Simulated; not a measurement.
# CrAgSe2: relaxation and properties, part 2 of 2

The task, for CrAgSe2: find the equilibrium cell.

DFT r2SCAN, scalar-relativistic, plane waves, PAW.

## (4) The relaxation

input.yaml reads:

```yaml
crystal:
  lattice:
    - [1.8648797727, 1.0766888388, 7.040668728]
    - [-1.8648797727, 1.0766888388, 7.040668728]
    - [0.0, -2.1533776775, 7.040668728]
  atoms:
    - { symbol: Cr, position: [-0.0047336356, -0.0047336356, -0.0047336356], spin: 3.23 }
    - { symbol: Ag, position: [0.1463784893, 0.1463784893, 0.1463784893] }
    - { symbol: Se, position: [0.2661560442, 0.2661560442, 0.2661560442], spin: -0.12 }
    - { symbol: Se, position: [0.7291991022, 0.7291991022, 0.7291991022] }
basis:
  ecutwfc: 500
kpoints:
  mp_grid: { grid: [12, 12, 12] }
hamiltonian:
  xc: r2scan
scf:
  occupations: { method: gaussian, width: 0.02 }
output:
  forces: true
  stress: true
  eigenvalues: true
  populations: true
magnetization:
  spin_polarized: true
relax:
  adjacent_minimum: "off"
  f_tol: 0.005
  max_steps: 80
  cell: { stress_tol: 0.05 }
```

Started as:

```bash
dft run input.yaml --threads 1 --pin off --max-ram 2560MiB --backend cpu --events-out ev --progress --plain --runs-dir out
```

The program printed:

```text
Warning: RAYON_NUM_THREADS=1 ignored (pool sized by the plan → 1); use --threads N
basis.fft_grid_basis auto: the FFT boxes are laid along the combinations [[1, 0, -1], [0, 1, -1], [0, 0, 1]] of the cell's own vectors, 3.730, 3.730 and 7.363 Å long. The dense box has 30×30×54 points. Along the cell's own vectors, as sized, it would have 54×54×54, 3.24 times as many. Of the 6 symmetry operations that the crystal satisfies within crystal.symmetry.tolerance (time reversal apart; of a slab, those that keep its plane) the dense box along the cell's own vectors carries 6, and the one as laid loses 4 of those. basis.fft_grid_basis: typed keeps the cell's own vectors: state it where this run's energies or levels are differenced outside the engine with another run's, or held beside a run that keeps those vectors.
Engine: dft, aarch64-unknown-linux-gnu
Pseudopotentials: kind: paw
Pseudopotential: Cr, paw, valence charge 14, recommended cutoff 500 eV (meta_gga), Cr.paw
Pseudopotential: Ag, paw, valence charge 19, recommended cutoff 500 eV (meta_gga), Ag.paw
Pseudopotential: Se, paw, valence charge 16, recommended cutoff 500 eV (meta_gga), Se.paw
Functional definition: r2SCAN
  parameter k0 = 0.174
  parameter k1 = 0.065
  parameter a1 = 4.9479
  exchange = r2scan_x(k0 = k0, k1 = k1, a1 = a1)
  correlation = r2scan_c
Crystal: 4 atoms, lattice volume = 84.822 Å³
Basis set: ecut = 500 eV, 2161 PW (Γ), FFT grids on a1−a3, a2−a3, a3, exchange–correlation on 120×120×216 points (64 copies of the dense FFT grid, shifted against one another)
Bands: 42, of which v1, the nominal top of the filled ones, is band 33 counted from 1 (32 counted from 0)
Symmetry: 6 space group operations
Space group: R3m (ITA 160), of the structure as read, at distance tolerance 4.4e-5 Å
Magnetic group: BNS 160.65 (UNI 1295), of the structure as read, at distance tolerance 4.4e-5 Å
k-points: 189 of 1728 (time reversal used)
Non-local potential: Cr, projectors of the file, l = 0: 3, l = 1: 2, l = 2: 3, l = 3: 1
Non-local potential: Ag, projectors of the file, l = 0: 3, l = 1: 2, l = 2: 2, l = 3: 1
Non-local potential: Se, projectors of the file, l = 0: 2, l = 1: 2, l = 2: 3, l = 3: 1
PAW form: soft (Blöchl's): semilocal exchange-correlation on the pseudo side does not see the compensation charge
PAW frozen core: Cr, regenerated for the run's functional (the file was generated under x = pbe(κ = 0.804, μ = 0.2195149727645171), c = pbe(β = 0.06672455060314922))
PAW frozen core: Ag, regenerated for the run's functional (the file was generated under x = pbe(κ = 0.804, μ = 0.2195149727645171), c = pbe(β = 0.06672455060314922))
PAW frozen core: Se, regenerated for the run's functional (the file was generated under x = pbe(κ = 0.804, μ = 0.2195149727645171), c = pbe(β = 0.06672455060314922))
PAW one-centre angular grid: Cr, 590 points (default); XC on 160 Gauss nodes
PAW one-centre angular grid: Ag, 590 points (default); XC on 160 Gauss nodes
PAW one-centre angular grid: Se, 590 points (default); XC on 160 Gauss nodes
Initial density: superposition of atomic densities (chi_scale 0.1, normalization cell, long waves kept (reshape's long-wave potential 0.11 eV rms))
Starting moments: Σ|m| = 3.35 μB on 2 of 4 sites
Initial wavefunctions: pseudopotential atomic-orbital guess
Functional: x = r2scan, c = r2scan; τ floored in thin density (d = 2e-4 eV/Å³)
SCF iter   1: F=—  HF=-21945.036432 eV  |F-HF|=—  |Δ(HF+E_count)|=         —  Δρ=4.17e-2 (↑4.17e-2 ↓1.82e-2)  dr2=4.99e0  dr2_τ=2.02e-2  dr2_m=3.57e-1  M=3.011 μB ∫|m|=3.624 μB  β_m=1.00  ethr=3.10e-3  ⟨swp⟩=5.6  Hψ=55121  notcnv=0
Mixer restart at iter 1: flushing history
preconditioner: auto → Kerker (q_TF=auto, 2.610 Å⁻¹)  [metal: Δε(μ)=0.013 eV  Ē_g=9.522 eV  σ=0.020 eV  W_gap=0.35  n_scr=28 (ndim 8)  ℏωp=21.7 eV  f_vac=0.052  D(μ)=0.20/eV (n_scr^D=0)]
spin=Collinear: Kerker preconditioning applied to the charge; magnetization (m = ρ↑ − ρ↓) channel mixes plain (no charge-response kernel on spin).
SCF iter   2: F=—  HF=-21944.971914 eV  |F-HF|=—  |Δ(HF+E_count)|=   6.45e-2  Δρ=1.51e-2 (↑1.46e-2 ↓1.51e-2)  dr2=2.38e0  dr2_τ=2.93e-3  dr2_m=7.89e-3  M=3.000 μB ∫|m|=3.622 μB  β_m=1.00  ethr=3.10e-3  ⟨swp⟩=2.0  Hψ=26787  notcnv=0  defer=1398  κ⁻¹=1.0e0(r=1)
preconditioner: auto → Resta (q_TF=auto, 2.610 Å⁻¹)  ε∞=6.0  [insulator: Δε(μ)=0.234 eV  Ē_g=9.704 eV  σ=0.020 eV  W_gap=1.00  n_scr=28 (ndim 8)  ℏωp=21.7 eV  f_vac=0.050  D(μ)=0.00/eV (n_scr^D=0)  ε∞_Penn≈6.0]
spin=Collinear: Resta preconditioning applied to the charge; magnetization (m = ρ↑ − ρ↓) channel mixes plain (no charge-response kernel on spin).
SCF iter   3: F=—  HF=-21944.908519 eV  |F-HF|=—  |Δ(HF+E_count)|=   6.34e-2  Δρ=9.38e-3 (↑9.38e-3 ↓8.89e-3)  dr2=6.23e-1  dr2_τ=2.13e-3  dr2_m=1.59e-3  M=3.000 μB ∫|m|=3.597 μB  β_m=1.00  ethr=3.10e-3  ⟨swp⟩=2.0  Hψ=18120  notcnv=0  defer=1398  κ⁻¹=1.3e-1(r=2)
SCF iter   4: F=—  HF=-21945.077631 eV  |F-HF|=—  |Δ(HF+E_count)|=   1.69e-1  Δρ=7.44e-3 (↑5.41e-3 ↓7.44e-3)  dr2=1.79e-1  dr2_τ=1.15e-3  dr2_m=1.98e-3  M=3.000 μB ∫|m|=3.603 μB  β_m=1.00  ethr=9.59e-4  ⟨swp⟩=2.1  Hψ=21971  notcnv=0  defer=1333  κ⁻¹=1.7e-2(r=3)
SCF iter   5: F=—  HF=-21945.223957 eV  |F-HF|=—  |Δ(HF+E_count)|=         —  Δρ=3.16e-3 (↑3.16e-3 ↓2.44e-3)  dr2=3.98e-2  dr2_τ=2.19e-4  dr2_m=6.82e-4  M=3.000 μB ∫|m|=3.611 μB  β_m=1.00  ethr=2.76e-4  ⟨swp⟩=2.1  Hψ=24807  notcnv=0  defer=1333
Mixer restart at iter 5: flushing history
SCF iter   6: F=—  HF=-21945.229687 eV  |F-HF|=—  |Δ(HF+E_count)|=   5.73e-3  Δρ=2.50e-3 (↑2.50e-3 ↓2.06e-3)  dr2=3.00e-2  dr2_τ=1.02e-4  dr2_m=1.12e-4  M=3.000 μB ∫|m|=3.593 μB  β_m=1.00  ethr=6.13e-5  ⟨swp⟩=2.0  Hψ=19302  notcnv=0  defer=1344  κ⁻¹=1.0e0(r=1)
SCF iter   7: F=—  HF=-21945.229607 eV  |F-HF|=—  |Δ(HF+E_count)|=   7.94e-5  Δρ=1.21e-3 (↑8.41e-4 ↓1.21e-3)  dr2=2.43e-3  dr2_τ=2.62e-5  dr2_m=4.91e-4  M=3.000 μB ∫|m|=3.557 μB  β_m=1.00  ethr=4.62e-5  ⟨swp⟩=2.5  Hψ=27033  notcnv=0  defer=1345  κ⁻¹=2.7e-2(r=2)
SCF iter   8: F=—  HF=-21945.229231 eV  |F-HF|=—  |Δ(HF+E_count)|=   3.77e-4  Δρ=7.88e-4 (↑7.88e-4 ↓4.66e-4)  dr2=9.26e-4  dr2_τ=1.52e-5  dr2_m=5.77e-5  M=3.000 μB ∫|m|=3.568 μB  β_m=1.00  ethr=3.74e-6  ⟨swp⟩=2.0  Hψ=31655  notcnv=0  defer=1356  κ⁻¹=3.9e-3(r=3)
SCF iter   9: F=—  HF=-21945.230984 eV  |F-HF|=—  |Δ(HF+E_count)|=   1.75e-3  Δρ=4.64e-4 (↑4.64e-4 ↓2.96e-4)  dr2=4.52e-4  dr2_τ=3.43e-6  dr2_m=1.53e-5  M=3.000 μB ∫|m|=3.576 μB  β_m=1.00  ethr=1.42e-6  ⟨swp⟩=2.0  Hψ=21332  notcnv=0  defer=1356  κ⁻¹=1.2e-3(r=4)
SCF iter  10: F=—  HF=-21945.232175 eV  |F-HF|=—  |Δ(HF+E_count)|=   1.19e-3  Δρ=1.44e-4 (↑1.36e-4 ↓1.44e-4)  dr2=1.18e-4  dr2_τ=3.49e-7  dr2_m=7.43e-7  M=3.000 μB ∫|m|=3.585 μB  β_m=1.00  ethr=6.96e-7  ⟨swp⟩=2.0  Hψ=27010  notcnv=0  defer=1353  κ⁻¹=3.1e-4(r=5)
SCF iter  11: F=—  HF=-21945.232175 eV  |F-HF|=—  |Δ(HF+E_count)|=   5.61e-8  Δρ=8.15e-5 (↑6.26e-5 ↓8.15e-5)  dr2=2.15e-5  dr2_τ=1.83e-7  dr2_m=2.95e-7  M=3.000 μB ∫|m|=3.582 μB  β_m=1.00  ethr=1.82e-7  ⟨swp⟩=2.0  Hψ=20822  notcnv=0  defer=1355  κ⁻¹=9.9e-5(r=6)
SCF iter  12: F=—  HF=-21945.232186 eV  |F-HF|=—  |Δ(HF+E_count)|=   1.07e-5  Δρ=4.56e-5 (↑3.53e-5 ↓4.56e-5)  dr2=3.75e-6  dr2_τ=4.60e-8  dr2_m=2.31e-7  M=3.000 μB ∫|m|=3.581 μB  β_m=1.00  ethr=3.31e-8  ⟨swp⟩=2.0  Hψ=22507  notcnv=0  defer=1355  κ⁻¹=3.6e-5(r=7)
SCF iter  13: F=—  HF=-21945.232196 eV  |F-HF|=—  |Δ(HF+E_count)|=   9.84e-6  Δρ=1.80e-5 (↑1.61e-5 ↓1.80e-5)  dr2=6.86e-7  dr2_τ=8.41e-9  dr2_m=1.57e-8  M=3.000 μB ∫|m|=3.582 μB  β_m=1.00  ethr=5.77e-9  ⟨swp⟩=2.0  Hψ=27791  notcnv=0  defer=1354  κ⁻¹=5.5e-6(r=8)
SCF iter  14: F=—  HF=-21945.232197 eV  |F-HF|=—  |Δ(HF+E_count)|=   9.97e-7  Δρ=1.04e-5 (↑9.40e-6 ↓1.04e-5)  dr2=2.68e-7  dr2_τ=2.48e-9  dr2_m=6.36e-9  M=3.000 μB ∫|m|=3.582 μB  β_m=1.00  ethr=1.06e-9  ⟨swp⟩=2.0  Hψ=21371  notcnv=0  defer=1354  κ⁻¹=1.6e-6(r=8)
SCF iter  15: F=—  HF=-21945.232197 eV  |F-HF|=—  |Δ(HF+E_count)|=   3.63e-7  Δρ=5.61e-6 (↑5.61e-6 ↓5.39e-6)  dr2=1.44e-7  dr2_τ=8.74e-10  dr2_m=1.51e-9  M=3.000 μB ∫|m|=3.582 μB  β_m=1.00  ethr=4.12e-10  ⟨swp⟩=2.0  Hψ=27757  notcnv=0  defer=1354  κ⁻¹=2.8e-6(r=8)
SCF iter  16: F=—  HF=-21945.232197 eV  |F-HF|=—  |Δ(HF+E_count)|=   1.15e-9  Δρ=3.39e-6 (↑2.79e-6 ↓3.39e-6)  dr2=1.92e-8  dr2_τ=6.31e-10  dr2_m=1.79e-9  M=3.000 μB ∫|m|=3.582 μB  β_m=1.00  ethr=2.21e-10  ⟨swp⟩=2.0  Hψ=21167  notcnv=0  defer=1354  κ⁻¹=3.7e-5(r=8)
SCF iter  17: F=-21945.232197 eV  HF=-21945.232197 eV  |F-HF|=5.77e-9  |Δ(HF+E_count)|=   1.16e-8  Δρ=2.85e-6 (↑2.85e-6 ↓2.28e-6)  dr2=1.66e-8  dr2_τ=2.49e-10  dr2_m=1.82e-9  M=3.000 μB ∫|m|=3.582 μB  ethr=2.95e-11  ⟨swp⟩=7.6  Hψ=61625  notcnv=0
SCF 1 converged in 17 iterations: F = -21945.232197 eV  dr2 = 1.66e-8
relax step   1: F+E_penalty+E_count = -21945.23219720 eV  Δ(F+E_penalty+E_count) = +0.000e0 eV  max|allowed force component| = 1.743e-2 eV/Å  Δτ_max = 0.0000 Å  P = -0.073 GPa  Ω = 84.822 Å³  (17 SCF iters, dr2 threshold 1.00e-7 eV, accepted)
[... 15 lines left out ...]
relax step   2: F+E_penalty+E_count = -21945.23228026 eV  Δ(F+E_penalty+E_count) = -8.306e-5 eV  max|allowed force component| = 5.677e-3 eV/Å  Δτ_max = 0.0027 Å  P = +0.026 GPa  Ω = 84.692 Å³  energy of the carried Pulay correction = +3.489e-5 eV  (7 SCF iters, dr2 threshold 1.90e-8 eV, accepted)
[... 12 lines left out ...]
relax step   3: F+E_penalty+E_count = -21945.23227755 eV  Δ(F+E_penalty+E_count) = +2.716e-6 eV  max|allowed force component| = 1.187e-3 eV/Å  Δτ_max = 0.0007 Å  P = +0.006 GPa  Ω = 84.728 Å³  energy of the carried Pulay correction = +2.518e-5 eV  (7 SCF iters, dr2 threshold 2.01e-9 eV, accepted)
[... 16 lines left out ...]
relax step   4: F+E_penalty+E_count = -21945.23225175 eV  Δ(F+E_penalty+E_count) = +2.580e-5 eV  max|allowed force component| = 1.194e-3 eV/Å  Δτ_max = 0.0000 Å  P = +0.006 GPa  Ω = 84.728 Å³  stress off target by 9.38e-3 GPa  SCF on the basis re-selected at this cell (its energy is not comparable with the rows above)  (11 SCF iters)
basis re-selected at this cell: Δ(F+E_penalty+E_count) = +2.580e-5 eV, ΔP = -0.000 GPa vs the last step (what re-selecting the basis moved, of the pressure what is left beyond the Pulay correction that the steps carried, after the strain that the cell walked since its last selection, with what the two solves' SCF thresholds leave and, on support functions, any second-order correction that the steps lacked; it is no measure of the basis error at this ecutwfc). This SCF's stress stands 9.38e-3 GPa from its target on what of the cell is left free (relax.cell.stress_tol is 5.00e-2 GPa) and its largest allowed force component is 1.19e-3 eV/Å (relax.f_tol is 5.00e-3 eV/Å): within both
SCF converged after 11 iterations
Stability not checked: this state was not tested for a lower state beside it, because the mixer in use, unlike msr1, does not test its closes by its own steps (another_mixer; see scf.mixing.algorithm and scf.lower_state_search)
Magnetization: 3.0000 μB (34.0000 up, 31.0000 down)
Absolute magnetization: 3.5697 μB (∫|ρ↑−ρ↓|, with the PAW one-centre terms)
Spin contamination: 0.1082 ħ² per cell (⟨S²⟩ above its minimum at these occupations)
Per-site moments (μB) at R_I (Å): [(2.9314670900881716, 1.0410807742639892), (-0.009910955506400213, 1.0437782023480877), (-0.11118224864884331, 1.0410807742639892), (-0.07126909615346888, 1.064429168387072)]
Free energy (F): -21945.232252 eV
Harris-Foulkes:  -21945.232252 eV  (|F-HF|=3.64e-12)
Internal energy: -21945.232252 eV  (E = F + TS)
E sigma→0 (E₀):  -21945.232252 eV
Fermi energy:    10.667440 eV
--- Per-component energies (eV) ---
  E_band       = -1365.258564
  E_kinetic    = 1108.210810
  E_local      = -9324.871792  (includes V_loc(G=0)·N_el)
  E_nonlocal   = -1023.892912
  E_hartree    = 4386.459777
  E_xc         = -510.887228
  E_vxc        = -671.414886  (∫ρ·V_xc dr)
  E_paw        = -8980.418910  (= ΣΔE_a)
  E_vpaw       = -267.725718  (= ΣTr[D̂ρ^β])
  E_aug_tail   = -0.000133  (compensation charges beyond the density's cutoff)
  E_vtau       = 41.516554  (kinetic-family band-sum trace: ∫τ·v_τ [+ j·A + Jᵃ·Aᵃ] dr)
  E_ewald      = -7595.520685
  E_core_change = -4.311179  (= ΣΔE_core)
  E_smearing   = -0.000000  (= −TS)
  E_closure    = -0.000000  (closes the sum)
  Σ components = -21945.232252   (vs F -21945.232252, Δ=0.00e0)
--- Forces (eV/Å), atoms counted from 1 ---
  atom   1  Cr     0.00000000     0.00000000     0.00070866
  atom   2  Ag     0.00000000    -0.00000000    -0.00079781
  atom   3  Se     0.00000000    -0.00000000    -0.00110879
  atom   4  Se     0.00000000     0.00000000     0.00119271
  max |Σ_I F_I| component: 5.23e-6 eV/Å
--- Stress (GPa, compression-positive) ---
        0.003775       0.000000       0.000000
        0.000000       0.003775       0.000000
        0.000000       0.000000       0.009376
  P = ⅓ Tr σ = 0.0056 GPa (0.056 kbar)
--- Band table (eV; the first three rows and the last of 378) ---
  k-point 0 ↑: bands = ["-83.3791", "-65.5964", "-46.0700", "-46.0084", "-46.0084", "-37.9229", "-37.9229", "-37.9197", "-37.9104", "-37.9104", "-37.7840", "-37.7755", "-37.7755", "-37.7450", "-37.7450", "-35.7795", "-35.7740", "-35.7740", "-4.1537", "-2.8161", "4.3096", "5.7803", "6.1426", "6.1426", "6.5251", "6.5251", "7.0739", "7.0739", "8.4827", "8.4827", "8.6175", "9.4741", "10.3577", "10.3577", "12.3395", "12.5772", "12.5772", "15.8083", "17.8609", "18.3167", "18.3167", "20.2739"]
[... 3 lines left out ...]
--- Relaxed structure (3 steps of the walk, 3 accepted, 1 SCFs on fresh bases) ---
  F+E_penalty+E_count = -21945.23225175 eV   max|allowed force component| = 1.194e-3 eV/Å   (the final SCF, on the basis selected at the relaxed cell)
  cell:  # Å, volume = 84.7280 Å³
    - [1.8643520676532064, 1.0763841681404718, 7.036883505048307]
    - [-1.8643520676532064, 1.0763841681404718, 7.036883505048307]
    - [-3.5704424297077495e-35, -2.1527683362309706, 7.03688350505595]
  atoms:
    - { symbol: Cr, position: [-0.004766295811760776, -0.004766295811760776, -0.004766295811760777] }
    - { symbol: Ag, position: [0.14630425750435505, 0.14630425750435505, 0.14630425750435502] }
    - { symbol: Se, position: [0.2661665705020292, 0.2661665705020292, 0.2661665705020292] }
    - { symbol: Se, position: [0.7292954679053766, 0.7292954679053766, 0.7292954679053766] }
--- Löwdin populations: 4 sites ---
  site symbol       q [e]    m [muB]
     0     Cr     13.2269     3.2335
     1     Ag     18.4688     0.0057
     2     Se     16.4725    -0.1812
     3     Se     16.6127    -0.1019
  spilling = 0.003372 (of n_electrons = 65.000000)
```

Wall time 24 min (1 thread of Arm Neoverse V1, shared host); peak memory 1.4 GiB.

Relaxation path:

| step | E - E(step 1) (eV/cell) | largest force component (eV/Å) | pressure (GPa) | volume (Å³) |
| --- | --- | --- | --- | --- |
| 1 | 0.0000 | 0.0174 | -0.07 | 84.82 |
| 2 | -0.0001 | 0.0057 | 0.03 | 84.69 |
| 3 | -0.0001 | 0.0012 | 0.01 | 84.73 |
| 4 | -0.0001 | 0.0012 | 0.01 | 84.73 |

Step 1 is the start. Step 4 repeats the geometry before it on a plane-wave basis chosen anew for that cell, so its energy need not be comparable with the rows above.

Lengths and angles in the start's conventional setting:

|  | before | after | change |
| --- | --- | --- | --- |
| a (Å) | 3.730 | 3.729 | 0.0 % |
| b (Å) | 3.730 | 3.729 | 0.0 % |
| c (Å) | 21.122 | 21.111 | -0.1 % |
| volume (Å³/atom) | 21.21 | 21.18 | -0.1 % |
| shortest distance (Å) | 2.525 | 2.524 | -0.1 % |
| space group (0.01 Å) | R3m | R3m | same |

The run keeps the 6 symmetry operations of the start, so it could not have lowered the symmetry.

By site:

```
atom  moment in the atom's sphere (μB)  Löwdin electrons
 Cr1                              2.93             13.23
 Ag2                             -0.01             18.47
 Se3                             -0.11             16.47
 Se4                             -0.07             16.61
```

The Löwdin counts miss 0.22 of the 65 electrons, which the atomic orbitals do not span, so they are no charges.

## (5) Results

The summary covers parts 1 to 2. Changes of volume or cell count from the first structure of part 1.

| quantity | value |
| --- | --- |
| relaxed cell (conventional) | a = 3.729 Å, b = 3.729 Å, c = 21.111 Å, α = 90.00°, β = 90.00°, γ = 120.00° |
| space group (0.01 Å) | R3m (No. 160) |
| volume | 21.18 Å³/atom |
| formation energy (elements from runs with the same settings, not shown) | -0.58 eV/atom |
| total moment | 3.00 μB/cell |

What this shows: The cell grew by 2.0 % in volume on relaxing. Measured lattice constant a of CrAgSe2: 3.6824 Å (300 K; “The planar triangular S=3/2 magnet AgCrSe2: magnetic frustration, short range correlations, and field tuned anisotropic cycloidal magnetic order”, 2021, arxiv:2109.02582). This calculation gives 3.729 Å (+1.3 %). 2 values of this kind are on record (3.6824 to 3.6836 Å); this one was drawn at random, those with a stated uncertainty first. 1 more, off the median of the measured values, is set aside. A measured lattice constant c of CrAgSe2 is 21.233 Å (300 K; “The planar triangular S=3/2 magnet AgCrSe2: magnetic frustration, short range correlations, and field tuned anisotropic cycloidal magnetic order”, 2021, arxiv:2109.02582); the calculated 21.111 Å misses it by -0.6 %. 3 values of this kind are on record (21.1537 to 21.2375 Å); this one was drawn at random among those near their median, those with a stated uncertainty first. That is the cell relaxed with r2SCAN, without thermal expansion or zero-point motion. The magnetic state reached may not be the lowest one.
